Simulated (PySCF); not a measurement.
# One shape, several levels: InH2F (SMILES [F][InH2])

We compute a comparison of 6 runs (M06-2X/STO-3G, PBE0/STO-3G, UPBE0/STO-3G, r2SCAN/STO-3G, QCISD(T)/STO-3G, CISD/STO-3G) of InH2F. Input form: a Python script.

Program for the calculation: PySCF 2.14.0.

## (1) The molecule

The species is InH2F (4 atoms), meant as a singlet with charge 0. SMILES: `[F][InH2]`. The In2–H3 distance was set to 3.064 Å, away from the relaxed value. At this shape the atoms don't form one bonded unit as the SMILES string has it.

Bond lengths: F1–In2 1.961 Å, In2–H4 1.702 Å. Angles: F1–In2–H4 110.4°.

## (2) A single-point energy at M06-2X/STO-3G (run 1)

File job.py:

```python
from pyscf import gto, dft

molecule = gto.M(
    atom=[
    ('F', (-2.519725, 0.184525, -0.446764)),
    ('In', (-0.693525, 0.866225, -0.661664)),
    ('H', (1.304300, -0.965100, 0.767900)),
    ('H', (-0.699325, 2.295825, -1.585764)),
],
    max_memory=1860,
    verbose=4,
    basis='sto-3g',
)

myscf = dft.RKS(molecule, xc='m06-2x')
myscf.conv_tol = 1e-10
myscf.grids.level = 5
myscf.kernel()
if not myscf.converged:
    myscf = myscf.newton().run(myscf.mo_coeff, myscf.mo_occ)

e_final = myscf.e_tot
print('E(%s) = %.9f' % ('M06-2X', e_final))
```

On the command line:

```bash
$ OMP_NUM_THREADS=1 python job.py
```

The log of the run:

```text
PySCF version 2.14.0

[INPUT] num. atoms = 4
[INPUT] num. electrons = 60
[INPUT] charge = 0
[INPUT] spin (= nelec alpha-beta = 2S) = 0
[INPUT] symmetry False subgroup None
[INPUT] Mole.unit = angstrom
[INPUT] Symbol           X                Y                Z      unit          X                Y                Z       unit  Magmom
[INPUT]  1 F     -2.519725000000   0.184525000000  -0.446764000000 AA   -4.761590159220   0.348701713135  -0.844261602315 Bohr   0.0
[INPUT]  2 In    -0.693525000000   0.866225000000  -0.661664000000 AA   -1.310572310539   1.636928012251  -1.250363746484 Bohr   0.0
[INPUT]  3 H      1.304300000000  -0.965100000000   0.767900000000 AA    2.464769784270  -1.823774682818   1.451120691054 Bohr   0.0
[INPUT]  4 H     -0.699325000000   2.295825000000  -1.585764000000 AA   -1.321532722061   4.338480479930  -2.996659658195 Bohr   0.0

nuclear repulsion = 145.533356734178
number of shells = 16
number of NR pGTOs = 102
number of NR cGTOs = 34
basis = sto-3g
ecp = {}

******** <class 'pyscf.dft.rks.RKS'> ********
method = RKS
initial guess = minao
damping factor = 0
level_shift factor = 0
DIIS = <class 'pyscf.scf.diis.CDIIS'>
diis_start_cycle = 1
diis_space = 8
diis_damp = 0
SCF conv_tol = 1e-10
SCF conv_tol_grad = None
SCF max_cycles = 50
direct_scf = True
direct_scf_tol = 1e-13
XC library pyscf.dft.libxc version 7.0.0
    S. Lehtola, C. Steigemann, M. J.T. Oliveira, and M. A.L. Marques.,  SoftwareX 7, 1–5 (2018)
XC functionals = m06-2x
    Y. Zhao and D. G. Truhlar.,  Theor. Chem. Acc. 120, 215 (2008)
    Y. Zhao and D. G. Truhlar.,  Theor. Chem. Acc. 120, 215 (2008)
radial grids:
    Treutler-Ahlrichs [JCP 102, 346 (1995); DOI:10.1063/1.469408] (M4) radial grids

becke partition: Becke, JCP 88, 2547 (1988); DOI:10.1063/1.454033
pruning grids: <function nwchem_prune>
grids dens level: 5
symmetrized grids: False
atomic radii adjust function: <function treutler_atomic_radii_adjust>
small_rho_cutoff = 0
Set gradient conv threshold to 1e-05
Initial guess from minao.
tot grids = 138288
init E= -5769.05236938212
  HOMO = -0.481123232305286  LUMO = -0.341080395401074  gap/eV = 3.81076
cycle= 1 E= -5784.04914987255  delta_E=  -15  |g|= 0.524  |ddm|= 2.19
  HOMO = 0.0627937934424444  LUMO = 0.11387088783433  gap/eV = 1.38988
cycle= 2 E= -5782.27161423871  delta_E= 1.78  |g|= 2.32  |ddm|= 3.42
  HOMO = -0.0927857929607603  LUMO = 0.0265322969729553  gap/eV = 3.24681
cycle= 3 E= -5784.21506329624  delta_E= -1.94  |g|= 0.286  |ddm|= 2.64
  HOMO = -0.084986944881238  LUMO = 0.0566915923732797  gap/eV = 3.85527
cycle= 4 E= -5784.34140876005  delta_E= -0.126  |g|= 0.267  |ddm|= 2.18
  HOMO = -0.107498292293379  LUMO = 0.0531801706194503  gap/eV = 4.37228
cycle= 5 E= -5784.38859186916  delta_E= -0.0472  |g|= 0.166  |ddm|= 0.37
  HOMO = -0.13609003033323  LUMO = 0.0579065575468672  gap/eV = 5.27892
cycle= 6 E= -5784.40682210938  delta_E= -0.0182  |g|= 0.0829  |ddm|= 0.254
  HOMO = -0.144466008757732  LUMO = 0.0495037932804425  gap/eV = 5.27819
cycle= 7 E= -5784.41240921508  delta_E= -0.00559  |g|= 0.0199  |ddm|= 0.179
  HOMO = -0.145915820485493  LUMO = 0.0480960310438938  gap/eV = 5.27933
cycle= 8 E= -5784.41273468882  delta_E= -0.000325  |g|= 0.00311  |ddm|= 0.0457
  HOMO = -0.147190660268828  LUMO = 0.0479813752275005  gap/eV = 5.31090
cycle= 9 E= -5784.41274315958  delta_E= -8.47e-06  |g|= 0.000208  |ddm|= 0.00919
  HOMO = -0.147178086270422  LUMO = 0.0479757431274355  gap/eV = 5.31041
cycle= 10 E= -5784.41274320597  delta_E= -4.64e-08  |g|= 9.45e-05  |ddm|= 0.000743
  HOMO = -0.147151789070203  LUMO = 0.0479765768829924  gap/eV = 5.30971
cycle= 11 E= -5784.41274321432  delta_E= -8.34e-09  |g|= 2.47e-06  |ddm|= 0.000299
  HOMO = -0.147152617194811  LUMO = 0.0479775255742545  gap/eV = 5.30976
cycle= 12 E= -5784.41274321433  delta_E= -1.46e-11  |g|= 7.12e-07  |ddm|= 1.34e-05
  HOMO = -0.147152801070053  LUMO = 0.0479772844933388  gap/eV = 5.30976
Extra cycle  E= -5784.41274321431  delta_E= 2.09e-11  |g|= 1.03e-06  |ddm|= 4.67e-06
converged SCF energy = -5784.41274321431
E(M06-2X) = -5784.412743214
```

It took 7.2 s on 1 thread of Arm Neoverse V1, shared host; peak memory 0.26 GiB.

## (3) A single-point energy at PBE0/STO-3G (run 2)

File calc.py:

```python
from pyscf import gto, dft

mol = gto.M(
    atom='''
F     -2.519725     0.184525    -0.446764
In    -0.693525     0.866225    -0.661664
H      1.304300    -0.965100     0.767900
H     -0.699325     2.295825    -1.585764
''',
    basis='sto-3g',
    max_memory=1860,
    verbose=3,
)

ks = dft.RKS(mol, xc='pbe0')
ks.conv_tol = 1e-10
ks.grids.level = 5
ks.kernel()
if not ks.converged:
    ks = ks.newton().run(ks.mo_coeff, ks.mo_occ)

energy = ks.e_tot
print('E(%s) = %.9f' % ('PBE0', energy))
```

On the command line:

```bash
$ OMP_NUM_THREADS=1 python calc.py
```

The log of the run:

```text
converged SCF energy = -5783.89472424334
E(PBE0) = -5783.894724243
```

It took 5.4 s on 1 thread of Arm Neoverse V1, shared host; peak memory 0.26 GiB.

Runs 3 to 5 aren't shown in full; the table further down has their settings and results.

## (4) The energy at CISD/STO-3G (run 6)

File start.xyz:

```xyz
4
FH2In
F     -2.519725     0.184525    -0.446764
In    -0.693525     0.866225    -0.661664
H      1.304300    -0.965100     0.767900
H     -0.699325     2.295825    -1.585764
```

File input.py:

```python
from pyscf import gto, ci

molecule = gto.M(
    atom='start.xyz',
    max_memory=1860,
    basis='sto-3g',
    verbose=3,
)

calc0 = molecule.RHF()
calc0.conv_tol = 1e-10
calc0.kernel()
if not calc0.converged:
    calc0 = calc0.newton().run(calc0.mo_coeff, calc0.mo_occ)

cisd = ci.CISD(calc0, frozen=19)
cisd.kernel()
etot = cisd.e_tot
print('E(%s) = %.9f' % ('CISD', etot))
```

On the command line:

```bash
$ OMP_NUM_THREADS=1 python input.py
```

The log of the run:

```text
converged SCF energy = -5781.82977115661
E(RCISD) = -5781.96786937031  E_corr = -0.1380982137038571
E(CISD) = -5781.967869370
```

It took 1.1 s on 1 thread of Arm Neoverse V1, shared host; peak memory 0.12 GiB.

## (5) The series

```
run            level  follow instability  integration grid  frozen core orbitals   energy (Eh)  dipole moment (D) of the reference  HOMO energy (eV)  LUMO energy (eV)  wall time
  1    M06-2X/STO-3G                   –                 5                     –  -5784.412743                                1.21             -4.00              1.31      7.2 s
  2      PBE0/STO-3G                   –                 5                     –  -5783.894724                                1.28             -2.96              0.68      5.4 s
  3     UPBE0/STO-3G                 yes                 5                     –  -5783.914812                                0.47             -2.57              1.09       36 s
  4    r2SCAN/STO-3G                   –                 5                     –  -5784.425899                                1.45             -2.22              0.02      9.9 s
  5  QCISD(T)/STO-3G                   –                 –                    19  -5781.990769                                1.83             -4.81              3.71      1.3 s
  6      CISD/STO-3G                   –                 –                    19  -5781.967869                                1.83             -4.81              3.71      1.1 s
```

## (6) What came out

| quantity | value |
| --- | --- |
| run 6: total energy | -5781.96787 Eh |
| run 6: dipole moment (Hartree–Fock density) | 1.83 D |
| run 6: HOMO energy (Hartree–Fock orbitals) | -4.81 eV |
| run 6: LUMO energy (Hartree–Fock orbitals) | 3.71 eV |
| run 6: HOMO–LUMO gap (Hartree–Fock orbitals) | 8.52 eV |
| run 6: correlation energy (19 core orbitals frozen) | -138.1 mEh |

What this shows: Among the runs that give it from their own density at one geometry, the dipole moment runs from 0.47 D (UPBE0/STO-3G) to 1.45 D (r2SCAN/STO-3G). Totals of different functionals can't be ranked against each other. In run 5 the T1 diagnostic is large, so a single reference may not serve. In runs 1, 2, 3, 4, 5, 6 the basis is minimal, so dipoles, gaps and forces are rough. In runs 1, 2, 3, 4, 5, 6 relativity is left out where basis or elements ask for it. Spin contamination of the reference: run 3 ⟨S²⟩ = 0.76. Values this far off mean a mixture of spin states, so those rows aren't the state named. All runs together took 61 s, the longest 36 s.
